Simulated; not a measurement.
# Si: stress in a strained cell

Si is deformed so: equal xy, yz and zx engineering shear strains of -4 %. What stress and forces result, by LAPW, PAW and all-electron datasets made for the crystal?

Method: DFT PBE, scalar-relativistic.

## Step 1: The starting structure

The structure is orthorhombic, space group Imma (No. 74). Conventional cell: a = 4.502 Å, b = 4.737 Å, c = 2.550 Å, α = 90.00°, β = 90.00°, γ = 90.00°. Around Si (site symmetry mm2) lie 8 Si at 2.39 to 2.74 Å.

As a file:

```cif
data_structure
_symmetry_space_group_name_H-M 'Imma'
_symmetry_Int_Tables_number 74
_cell_length_a 4.5020
_cell_length_b 4.7370
_cell_length_c 2.5500
_cell_angle_alpha 90.000
_cell_angle_beta 90.000
_cell_angle_gamma 90.000
_cell_volume 54.38
loop_
_atom_site_label
_atom_site_type_symbol
_atom_site_symmetry_multiplicity
_atom_site_Wyckoff_symbol
_atom_site_fract_x
_atom_site_fract_y
_atom_site_fract_z
_atom_site_occupancy
Si1 Si 4 e 0.00000 0.75000 0.55700 1
```

The file gives the conventional cell by its symmetry; the runs use the cell typed in the input.

Atoms are numbered in the order of the input: Si1, Si2.

## Step 2: The deformed structure

Space group Imma before, P-1 after.

## Step 3: Full-potential LAPW

Contents of input.yaml:

```yaml
crystal:
  lattice:
    - [-2.32387, 2.38802, 1.27265]
    - [2.27287, -2.43902, 1.27735]
    - [2.22913, 2.34898, -1.36739]
  atoms:
    - { symbol: Si, position: [0.807, 0.557, 0.25] }
    - { symbol: Si, position: [0.193, 0.443, 0.75] }
kpoints:
  mp_grid: { grid: [16, 16, 11] }
scf:
  occupations: { method: fermi_dirac, width: 0.08 }
hamiltonian:
  xc: pbe
  pseudopotentials: { kind: all_electron, lapw: { basis_error: 0.0005 } }
output:
  forces: true
  stress: true
  eigenvalues: true
```

Standard output, cut to the lines that bear on the results:

```text
LAPW: plane waves up to 7.865 Å⁻¹, error target 5.0e-4 eV per atom; small_component_spin mean_spin; Si in spheres of 1.188 Å, 12 of its electrons in bands, Dirac shells []
[...]
Pseudopotentials: kind: all_electron
Pseudopotential: Si, LAPW, valence charge 12, Koelling and Harmon's equation, gaussian nucleus
Functional definition: PBE
[...]
Crystal: 2 atoms, lattice volume = 27.158 Å³
Basis set: ecut = 235.6904434704154 eV, 227 PW (Γ), exchange–correlation at level 2
Bands: 16, of which v1, the nominal top of the filled ones, is band 12 counted from 1 (11 counted from 0)
Symmetry: 2 space group operations
Space group: P-1 (ITA 2), of the structure as read, at distance tolerance 3.0e-5 Å
k-points: 1410 of 2816
[...]
SCF iter   1: F=—  HF=-15783.780766 eV  |F-HF|=—  |Δ(HF+E_count)|=         —  Δρ=2.44e-2  dr2=8.79e-2  ethr=3.66e-4  ⟨swp⟩=2.9  Hψ=161443  notcnv=0
[...]
the basis was enlarged: its passes take 349.2 KiB over the memory plan, 1 of 1 planned eigensolver slots
[...]
SCF iter   6: F=-15783.768532 eV  HF=-15783.768532 eV  |F-HF|=4.16e-8  |Δ(HF+E_count)|=   6.97e-7  Δρ=1.55e-5  dr2=9.47e-8  ethr=9.80e-9  ⟨swp⟩=3.0  Hψ=63678  notcnv=0
[...]
SCF converged after 6 iterations
Free energy (F): -15783.768532 eV
[...]
E sigma→0 (E₀):  -15783.761111 eV
Entropy (-TS):   -0.014842 eV (-7.421 meV/atom)
Fermi energy:    13.102877 eV
[...]
--- Forces (eV/Å), atoms counted from 1 ---
  atom   1  Si    -0.14172447     0.06709053    -0.01408101
  atom   2  Si     0.14172447    -0.06709053     0.01408101
[...]
--- Stress (GPa, compression-positive) ---
       14.823123       3.543544       2.791021
        3.543544      18.312301       3.493106
        2.791021       3.493106      14.625405
  P = ⅓ Tr σ = 15.9203 GPa (159.203 kbar)
--- Band table (eV; the first three rows and the last of 1410) ---
  k-point 0: bands = ["-121.1686", "-121.1630", "-77.2249", "-77.2177", "-77.2176", "-77.2081", "-77.1904", "-77.1671", "-1.7022", "9.8608", "10.9535", "11.3872", "14.3175", "20.9276", "22.2917", "23.0619"]
[...]
```

It took 2.3 min on 1 thread, shared host.

Result: pressure 15.92 GPa; no gap; largest force 0.157 eV/Å.

## Step 4: PAW with frozen cores

input.yaml, as its differences from that of step 3:

```diff
@@ -14,3 +14,3 @@
   xc: pbe
-  pseudopotentials: { kind: all_electron, lapw: { basis_error: 0.0005 } }
+  pseudopotentials: { kind: paw }
 output:
@@ -19 +19,2 @@
   eigenvalues: true
+  efg: { contact_densities: true }
```

Standard output, cut to the lines that bear on the results:

```text
[...]
Pseudopotentials: kind: paw
Pseudopotential: Si, paw, valence charge 4, recommended cutoff 420 eV (normal)
[... 1 set-up line as earlier in the session ...]
[...]
Crystal: 2 atoms, lattice volume = 27.158 Å³
Basis set: ecut = 420 eV, 529 PW (Γ), exchange–correlation on 48×48×48 points (8 copies of the dense FFT grid, shifted against one another)
Bands: 8, of which v1, the nominal top of the filled ones, is band 4 counted from 1 (3 counted from 0)
[... 2 set-up lines as earlier in the session ...]
k-points: 1410 of 2816
[...]
SCF iter   1: F=—  HF=-1270.851739 eV  |F-HF|=—  |Δ(HF+E_count)|=         —  Δρ=2.19e-3  dr2=9.59e-4  ethr=1.77e-3  ⟨swp⟩=5.1  Hψ=91055  notcnv=0
[...]
Entropy (-TS):   -0.014850 eV (-7.425 meV/atom)
Fermi energy:    11.283889 eV
[...]
--- Forces (eV/Å), atoms counted from 1 ---
  atom   1  Si    -0.14226439     0.06793150    -0.01403012
  atom   2  Si     0.14226439    -0.06793150     0.01403012
[...]
--- Stress (GPa, compression-positive) ---
       14.834375       3.534311       2.795765
        3.534311      18.343147       3.486945
        2.795765       3.486945      14.637311
  P = ⅓ Tr σ = 15.9383 GPa (159.383 kbar)
--- PAW observables at the nuclei: V_zz in 10²¹ V/m², potentials from the cell's mean, atoms counted from 1 ---
  atom   1  Si V_zz =    -2.607006   η = 0.3680   by run symmetry: allowed
            electrostatic potential = -1363.577112 V   contact ρ = 12813.813478 e/Å³
  atom   2  Si V_zz =    -2.607006   η = 0.3680   by run symmetry: allowed
            electrostatic potential = -1363.577112 V   contact ρ = 12813.813478 e/Å³
--- Band table (eV; the first three rows and the last of 1410) ---
  k-point 0: bands = ["-3.5202", "8.0429", "9.1360", "9.5693", "12.4938", "19.1033", "20.4748", "21.2420"]
[...]
```

Wall time 20 s (1 thread, shared host).

Read from it: pressure 15.94 GPa; no gap; largest force 0.158 eV/Å; Vzz Si1 -2.61 (η = 0.37) (10²¹ V/m²).

## Step 5: Datasets made for this crystal

input.yaml, as its differences from that of step 4:

```diff
@@ -14,3 +14,3 @@
   xc: pbe
-  pseudopotentials: { kind: paw }
+  pseudopotentials: { kind: all_electron, datasets: crystal }
 output:
```

Standard output, cut to the lines that bear on the results:

```text
[...]
[... 1 set-up line as earlier in the session ...]
Pseudopotential: Si, paw, valence charge 12, recommended cutoff 220 eV (normal), Koelling and Harmon's equation, gaussian nucleus
[... 1 set-up line as earlier in the session ...]
[...]
Crystal: 2 atoms, lattice volume = 27.158 Å³
Basis set: ecut = 220 eV, 203 PW (Γ), exchange–correlation on 36×36×36 points (8 copies of the dense FFT grid, shifted against one another)
Bands: 8, of which v1, the nominal top of the filled ones, is band 4 counted from 1 (3 counted from 0)
[... 2 set-up lines as earlier in the session ...]
k-points: 1410 of 2816
[...]
SCF iter   1: F=—  HF=-15783.704836 eV  |F-HF|=—  |Δ(HF+E_count)|=         —  Δρ=2.95e-2  dr2=1.32e-1  ethr=1.50e-3  ⟨swp⟩=4.1  Hψ=81431  notcnv=0
[...]
--- Forces (eV/Å), atoms counted from 1 ---
  atom   1  Si    -0.14209813     0.06743778    -0.01411692
  atom   2  Si     0.14209813    -0.06743778     0.01411692
[...]
--- Stress (GPa, compression-positive) ---
       14.821892       3.542662       2.791725
        3.542662      18.312276       3.494131
        2.791725       3.494131      14.622248
  P = ⅓ Tr σ = 15.9188 GPa (159.188 kbar)
  It holds what live shells' own plane waves past their cutoff add
--- PAW observables at the nuclei: V_zz in 10²¹ V/m², potentials from the cell's mean, atoms counted from 1 ---
  atom   1  Si V_zz =    -2.601186   η = 0.3657   by run symmetry: allowed
            electrostatic potential = -1363.350401 V   contact ρ = 12822.804515 e/Å³
  atom   2  Si V_zz =    -2.601186   η = 0.3657   by run symmetry: allowed
            electrostatic potential = -1363.350401 V   contact ρ = 12822.804515 e/Å³
--- Band table (eV; the first three rows and the last of 1410) ---
  k-point 0: bands = ["-1.7022", "9.8608", "10.9534", "11.3872", "14.3175", "20.9278", "22.2916"]
[...]
```

Run time: 48 s. Hardware: 1 thread, shared host.

This run gives: pressure 15.92 GPa; no gap; largest force 0.158 eV/Å; Vzz Si1 -2.60 (η = 0.37) (10²¹ V/m²).

## Step 6: Stress and forces compared

Stress (GPa, compression positive):

| method | xx | yy | zz | yz | xz | xy |
| --- | --- | --- | --- | --- | --- | --- |
| LAPW | 14.82 | 18.31 | 14.63 | 3.49 | 2.79 | 3.54 |
| PAW | 14.83 | 18.34 | 14.64 | 3.49 | 2.80 | 3.53 |
| crystal datasets | 14.82 | 18.31 | 14.62 | 3.49 | 2.79 | 3.54 |

Forces (eV/Å):

| atom | LAPW x | LAPW y | LAPW z | PAW x | PAW y | PAW z | crystal datasets x | crystal datasets y | crystal datasets z |
| --- | --- | --- | --- | --- | --- | --- | --- | --- | --- |
| Si1 | -0.142 | 0.067 | -0.014 | -0.142 | 0.068 | -0.014 | -0.142 | 0.067 | -0.014 |
| Si2 | 0.142 | -0.067 | 0.014 | 0.142 | -0.068 | 0.014 | 0.142 | -0.067 | 0.014 |

| method | pressure (GPa) | largest force (eV/Å) | Vzz Si1 (10²¹ V/m²) | SCF cycles, all passes | time |
| --- | --- | --- | --- | --- | --- |
| LAPW | 15.92 | 0.157 | – | 6 | 2.3 min |
| PAW | 15.94 | 0.158 | -2.61 | 6 | 20 s |
| crystal datasets | 15.92 | 0.158 | -2.60 | 7 | 48 s |

## Step 7: Results

| quantity | value |
| --- | --- |
| pressure | LAPW 15.92, PAW 15.94, crystal datasets 15.92 GPa |
| largest shear or deviatoric stress (LAPW) | 3.54 GPa |

What this shows: The largest part of the stress beyond the pressure is 3.54 GPa in size; the atoms are carried along and not relaxed. No run of the undeformed cell stands beside it, so the pressure holds what the given cell had before the change. PAW: stress within 0.03 GPa of LAPW, forces within 1 meV/Å. Crystal datasets: stress within 0.01 GPa of LAPW, forces within 1 meV/Å.
